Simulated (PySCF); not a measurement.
**I2 (iodine): M06-L/def2-TZVPP (core potential)**

What is the vertical singlet–triplet gap of I2 (iodine) at M06-L/def2-TZVPP (core potential)? Input form: a Python script.

The results are computed with PySCF 2.14.0.

3 further runs of the same task are left out: 3 set aside as unsound or not needed.

### 1 The structure to begin with

I2: 2 atoms, total charge 0, spin state singlet. As SMILES, `II`. The shape is that of a GFN2-xTB optimisation.

Bond lengths: I1–I2 2.665 Å.

### 2 A single-point energy at M06-L/def2-TZVPP (core potential)

Contents of run.py:

```python
# iodine
from pyscf import gto, dft

mol = gto.M(
    atom='I 0.000000 0.000000 0.000000; I 0.000000 0.000000 2.665010',
    basis='def2-tzvpp',
    spin=0,
    charge=0,
    verbose=4,
    max_memory=1860,
    ecp={'I': 'def2-svp'},
)

myscf = dft.RKS(mol)
myscf.xc = 'm06-l'
myscf.conv_tol = 1e-10
myscf.grids.level = 5
myscf.kernel()
if not myscf.converged:
    myscf = myscf.newton().run(myscf.mo_coeff, myscf.mo_occ)

e_tot = myscf.e_tot
print(f'total energy: {e_tot:.8f} hartree')
```

Run with:

```
OMP_NUM_THREADS=1 python run.py
```

The log of the run:

```text
PySCF version 2.14.0

[INPUT] num. atoms = 2
[INPUT] num. electrons = 50
[INPUT] charge = 0
[INPUT] spin (= nelec alpha-beta = 2S) = 0
[INPUT] symmetry False subgroup None
[INPUT] Mole.unit = angstrom
[INPUT] Symbol           X                Y                Z      unit          X                Y                Z       unit  Magmom
[INPUT]  1 I      0.000000000000   0.000000000000   0.000000000000 AA    0.000000000000   0.000000000000   0.000000000000 Bohr   0.0
[INPUT]  2 I      0.000000000000   0.000000000000   2.665010000000 AA    0.000000000000   0.000000000000   5.036139019227 Bohr   0.0

nuclear repulsion = 124.103007802973
number of shells = 32
number of NR pGTOs = 190
number of NR cGTOs = 100
basis = def2-tzvpp
ecp = {'I': 'def2-svp'}

******** <class 'pyscf.dft.rks.RKS'> ********
method = RKS
initial guess = minao
damping factor = 0
level_shift factor = 0
DIIS = <class 'pyscf.scf.diis.CDIIS'>
diis_start_cycle = 1
diis_space = 8
diis_damp = 0
SCF conv_tol = 1e-10
SCF conv_tol_grad = None
SCF max_cycles = 50
direct_scf = True
direct_scf_tol = 1e-13
XC library pyscf.dft.libxc version 7.0.0
    S. Lehtola, C. Steigemann, M. J.T. Oliveira, and M. A.L. Marques.,  SoftwareX 7, 1–5 (2018)
XC functionals = m06-l
    Y. Zhao and D. G. Truhlar.,  Theor. Chem. Acc. 120, 215 (2008)
radial grids:
    Treutler-Ahlrichs [JCP 102, 346 (1995); DOI:10.1063/1.469408] (M4) radial grids

becke partition: Becke, JCP 88, 2547 (1988); DOI:10.1063/1.454033
pruning grids: <function nwchem_prune>
grids dens level: 5
symmetrized grids: False
atomic radii adjust function: <function treutler_atomic_radii_adjust>
small_rho_cutoff = 0
Set gradient conv threshold to 1e-05
Initial guess from minao.
tot grids = 93648
init E= -511.191599207212
  HOMO = -1.30220659845432  LUMO = -1.24740500197935  gap/eV = 1.49123
cycle= 1 E= -593.056929638326  delta_E= -81.9  |g|= 4.28  |ddm|= 26.4
  HOMO = 0.0348378479106415  LUMO = 0.080099081534919  gap/eV = 1.23162
cycle= 2 E= -592.756671650007  delta_E=  0.3  |g|= 4.71  |ddm|= 11.6
  HOMO = -0.264408674099565  LUMO = -0.18323619356543  gap/eV = 2.20882
cycle= 3 E= -595.670009924537  delta_E= -2.91  |g|= 0.756  |ddm|=  5.2
  HOMO = -0.214556565189271  LUMO = -0.130617839631625  gap/eV = 2.28409
cycle= 4 E= -595.717533629  delta_E= -0.0475  |g|= 0.632  |ddm|= 1.09
  HOMO = -0.211586540292549  LUMO = -0.128766558590658  gap/eV = 2.25365
cycle= 5 E= -595.771986903268  delta_E= -0.0545  |g|= 0.0649  |ddm|= 0.398
  HOMO = -0.224302182590385  LUMO = -0.142126675281384  gap/eV = 2.23611
cycle= 6 E= -595.77310911988  delta_E= -0.00112  |g|= 0.00377  |ddm|= 0.123
  HOMO = -0.225364148045356  LUMO = -0.143263659462794  gap/eV = 2.23407
cycle= 7 E= -595.773113015327  delta_E= -3.9e-06  |g|= 0.00156  |ddm|= 0.0123
  HOMO = -0.225445430937498  LUMO = -0.143341035618696  gap/eV = 2.23417
cycle= 8 E= -595.77311362113  delta_E= -6.06e-07  |g|= 0.00022  |ddm|= 0.00248
  HOMO = -0.225487539507728  LUMO = -0.143389410086471  gap/eV = 2.23400
cycle= 9 E= -595.773113633029  delta_E= -1.19e-08  |g|= 2.56e-05  |ddm|= 0.000625
  HOMO = -0.225494113116455  LUMO = -0.143396613951627  gap/eV = 2.23399
cycle= 10 E= -595.773113633225  delta_E= -1.96e-10  |g|= 5.79e-07  |ddm|= 9.67e-05
  HOMO = -0.225494081029209  LUMO = -0.143396648898596  gap/eV = 2.23398
cycle= 11 E= -595.773113633226  delta_E= -5.68e-13  |g|= 7.01e-08  |ddm|= 9.34e-07
  HOMO = -0.225494089460334  LUMO = -0.143396648924044  gap/eV = 2.23399
Extra cycle  E= -595.773113633225  delta_E= 1.14e-12  |g|= 5.94e-08  |ddm|= 1.56e-07
converged SCF energy = -595.773113633225
total energy: -595.77311363 hartree
```

It took 24 s on 1 thread of Intel Xeon Platinum 8175M at 2.50GHz (Skylake/Cascade Lake), shared host; peak memory 0.55 GiB.

### 3 The triplet at the same level

Contents of run.py:

```python
from pyscf import gto, dft

mol = gto.Mole()
mol.atom = '''
I        0.000000       0.000000       0.000000
I        0.000000       0.000000       2.665010
'''
mol.charge = 0
mol.max_memory = 1860
mol.spin = 2
mol.verbose = 3
mol.ecp = 'def2-svp'
mol.basis = 'def2-tzvpp'
mol.build()

mf = dft.UKS(mol)
mf.xc = 'm06-l'
mf.conv_tol = 1e-10
mf.grids.level = 5
mf.kernel()
if not mf.converged:
    mf = mf.newton().run(mf.mo_coeff, mf.mo_occ)

e_tot = mf.e_tot
print('E = %.10f Eh' % e_tot)
```

Run with:

```
OMP_NUM_THREADS=1 python run.py
```

The log of the run:

```text
WARN: HOMO -1.24740500197935 >= LUMO -1.30220659845433

WARN: HOMO 0.0828206755565484 >= LUMO 0.0426395509473335

WARN: HOMO -0.206192208142826 >= LUMO -0.270342893316505

WARN: HOMO -0.140944461079283 >= LUMO -0.201325849392314

WARN: HOMO -0.145211158177937 >= LUMO -0.197940433685667

WARN: HOMO -0.159522003168819 >= LUMO -0.212084278499294

WARN: HOMO -0.163240529652793 >= LUMO -0.215026340689755

WARN: HOMO -0.163510205522228 >= LUMO -0.215130907054289

WARN: HOMO -0.163515825208928 >= LUMO -0.214902398852565

WARN: HOMO -0.163617772471889 >= LUMO -0.214413245149227

WARN: HOMO -0.16364288599407 >= LUMO -0.21406946857132

WARN: HOMO -0.163572376670729 >= LUMO -0.213819723667197

WARN: HOMO -0.163566510041285 >= LUMO -0.213792975167131

WARN: HOMO -0.163570243685915 >= LUMO -0.213792784996813

WARN: HOMO -0.163570023911757 >= LUMO -0.213792266892501

WARN: HOMO -0.163570116211885 >= LUMO -0.21379235801865

WARN: HOMO -0.163570140112152 >= LUMO -0.213792376176258

converged SCF energy = -595.707680841556  <S^2> = 2.0058966  2S+1 = 3.0039285
E = -595.7076808416 Eh
```

Run time: 57 s. Hardware: 1 thread of Intel Xeon Platinum 8175M at 2.50GHz (Skylake/Cascade Lake), shared host; peak memory 0.55 GiB.

### 4 What came out

At M06-L/def2-TZVPP (core potential):

| quantity | value |
| --- | --- |
| singlet: total energy | -595.77311 Eh |
| singlet: dipole moment | 0.00 D |
| singlet: HOMO energy | -6.14 eV |
| singlet: LUMO energy | -3.90 eV |
| singlet: HOMO–LUMO gap | 2.23 eV |
| triplet: total energy | -595.70768 Eh |
| triplet: dipole moment | 0.00 D |
| triplet: HOMO energy (highest over α and β) | -4.45 eV |
| triplet: ⟨S²⟩ | 2.006 |
| vertical energy of the triplet above the singlet | 1.781 eV |

What this shows: At this shape the triplet lies 1.78 eV (172 kJ/mol) above the singlet.
